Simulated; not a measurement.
**ScCu (Pm-3m): band structure from a Python script**

Does ScCu (Pm-3m) have a gap, and where are its band edges? Aim: a band structure, for ScCu (Pm-3m), run from a script.

Program: an electronic-structure code through its Python package. Level of theory: DFT PBEsol, plane waves, PAW. These are calculated values, not measurements.

## 1. Starting point

The structure is cubic, space group Pm-3m (No. 221). Conventional cell: a = 3.256 Å, b = 3.256 Å, c = 3.256 Å, α = 90.00°, β = 90.00°, γ = 90.00°. Sc (site symmetry m-3m) is surrounded by 8 Cu at 2.82 Å. Cu (site symmetry m-3m) is surrounded by 8 Sc at 2.82 Å.

The script holds or builds the structure itself.

## 2. The code

Input file bands_sccu.py:

```python
"""Band structure of ScCu."""

import logging
import sys

import dft
import matplotlib.pyplot as plt
import numpy as np

logging.basicConfig(stream=sys.stdout, format="%(levelname)s %(message)s")
log = logging.getLogger("calc")
log.setLevel(logging.INFO)

structure = (
    dft.Lattice.of((3.256, 0.0, 0.0), (0.0, 3.256, 0.0), (0.0, 0.0, 3.256))
    .atom("Sc", (0.5, 0.5, 0.5))
    .atom("Cu", (0.0, 0.0, 0.0))
)

# high-symmetry points in fractions of the reciprocal vectors
path = [
    ("G", (0.0, 0.0, 0.0)),
    ("X", (0.0, 0.5, 0.0)),
    ("M", (0.5, 0.5, 0.0)),
    ("G", (0.0, 0.0, 0.0)),
    ("R", (0.5, 0.5, 0.5)),
]
job = (
    structure.calculation()
    .functional("pbesol")
    .pseudopotentials("paw")
    .basis(38 * dft.Ry)
    .kpoints(spacing=0.26)
    .occupations("Marzari-Vanderbilt", width=0.15)
    .band_structure([point for _, point in path], intervals=6)
    .scf(extra_bands=6)
)
try:
    out = job.run(threads=1, backend="cpu")
except dft.NonConvergedError as error:
    sys.exit(f"no convergence: {error}")
except dft.RefusalError as error:
    sys.exit(f"input refused: {error}")
r = out.report

energy = r["free_energy_ev"]
log.info("ScCu: {:.6f} eV = {:.6f} Ry = {:.6f} Ha".format(energy, energy / 13.605693, energy / 27.211386))
log.info("Fermi level {:.4f} eV, {} k-points, {} symmetry operations".format(r["fermi_energy_ev"], r["n_kpoints"], r["n_symmetry_ops"]))

bands = out.band_structure()
fermi = bands.fermi_energy_ev
log.info(f"zero of the bands: {fermi:.3f} eV, the Fermi level found on the SCF mesh")
reciprocal = 2 * np.pi * np.linalg.inv(out.lattice.cell_ang).T
steps = np.linalg.norm(np.diff(bands.kpoints_frac @ reciprocal, axis=0), axis=1)
distance = np.concatenate([[0], np.cumsum(steps)])
fig, ax = plt.subplots(figsize=(5, 4))
for channel, colour in zip(bands.channels, ("C0", "C3")):
    ax.plot(distance, channel.eigenvalues_ev - fermi, colour, lw=1)
ax.set_xticks(distance[::6], [label for label, _ in path])
ax.set(ylim=(-4, 4), ylabel="E - E_F (eV)", xlim=(0, distance[-1]))
ax.grid(axis="x")
fig.savefig("bands.png", dpi=100)
first = bands.channels[0].eigenvalues_ev - fermi
near = np.argsort(np.abs(first.mean(axis=0)))[:4]
for band in sorted(near):
    log.info(f"band {band + 1}: {first[:, band].min():.3f} to {first[:, band].max():.3f} eV")
```

## 3. The calls as engine input

The engine receives this input:

```yaml
crystal:
  lattice:
    - [3.256, 0.0, 0.0]
    - [0.0, 3.256, 0.0]
    - [0.0, 0.0, 3.256]
  atoms:
    - { symbol: Sc, position: [0.5, 0.5, 0.5] }
    - { symbol: Cu, position: [0.0, 0.0, 0.0] }
basis:
  ecutwfc: 517.016338673772
kpoints:
  mp_grid:
    kspacing: 0.26
  band_path:
    path:
      - [0.0, 0.0, 0.0]
      - [0.0, 0.5, 0.0]
      - [0.5, 0.5, 0.0]
      - [0.0, 0.0, 0.0]
      - [0.5, 0.5, 0.5]
    npoints: 6
hamiltonian:
  xc: pbesol
  pseudopotentials:
    kind: paw
scf:
  n_extra_bands: 6
  occupations:
    method: cold
    width: 0.15
```

## 4. The run

Run with:

```console
$ python bands_sccu.py
```

What it wrote:

```text
INFO ScCu: -8700.675930 eV = -639.487892 Ry = -319.743946 Ha
INFO Fermi level 12.5829 eV, 35 k-points, 48 symmetry operations
INFO zero of the bands: 12.583 eV, the Fermi level found on the SCF mesh
INFO band 15: -2.197 to 0.434 eV
INFO band 16: -1.539 to 0.795 eV
INFO band 17: 0.801 to 3.253 eV
INFO band 18: 1.302 to 3.807 eV
```

Run time: 3.2 s. Hardware: 1 thread of AMD EPYC 7R43 (Zen 3), shared host; peak memory 0.45 GiB.

## 5. The run's own record

The report of the run holds:

```tsv
item	value
SCF cycles in all	6
k-points solved	35
plane waves	925
bands	21
valence electrons	30
free energy (eV)	-8700.67593
Fermi level (eV)	12.583
lowest empty less highest filled level on the mesh, by band count (eV)	-1.973
```

## 6. Band structure

The run's results hold a band table, bands.tsv.

From bands.tsv, the levels nearest the Fermi level at the path's corners, in eV from the Fermi level:

| point | band 12 | band 13 | band 14 | band 15 | band 16 | band 17 | band 18 | band 19 |
| --- | --- | --- | --- | --- | --- | --- | --- | --- |
| Γ | -3.05 | -3.05 | -3.05 | 0.43 | 0.43 | 3.08 | 3.08 | 3.08 |
| X | -3.16 | -3.16 | -2.95 | -2.16 | 0.20 | 1.30 | 1.30 | 2.99 |
| M | -3.38 | -2.71 | -1.88 | 0.03 | 0.03 | 0.80 | 2.43 | 2.43 |
| Γ | -3.05 | -3.05 | -3.05 | 0.43 | 0.43 | 3.08 | 3.08 | 3.08 |
| R | -2.70 | -2.70 | -1.54 | -1.54 | -1.54 | 2.96 | 3.81 | 3.81 |

## 7. Outcome

| quantity | value |
| --- | --- |
| free energy | -8700.6759 eV (-4350.3380 eV/atom) |
| bands on the path | cross the Fermi level |

What this shows: The path shows bands through the Fermi level: a metal at this level of theory. Reading the output:
- Total energies depend on the potentials; only differences at equal settings carry meaning. A total without «per atom» is that of the cell as typed.
- The run is spin-unpolarised.
- The computed bands are complete only to about 4.9 eV above the Fermi level.
- For a metal this k-point mesh is coarse: forces and stresses can move by several per cent on a finer one, and energies by some meV an atom.
- Only differences from the Fermi energy are physical; the zero of the scale is a convention.
- The structure is a deposited one; the phase is the one named, whichever is stable at ambient conditions.
- Levels are Kohn-Sham eigenvalues on this mesh.
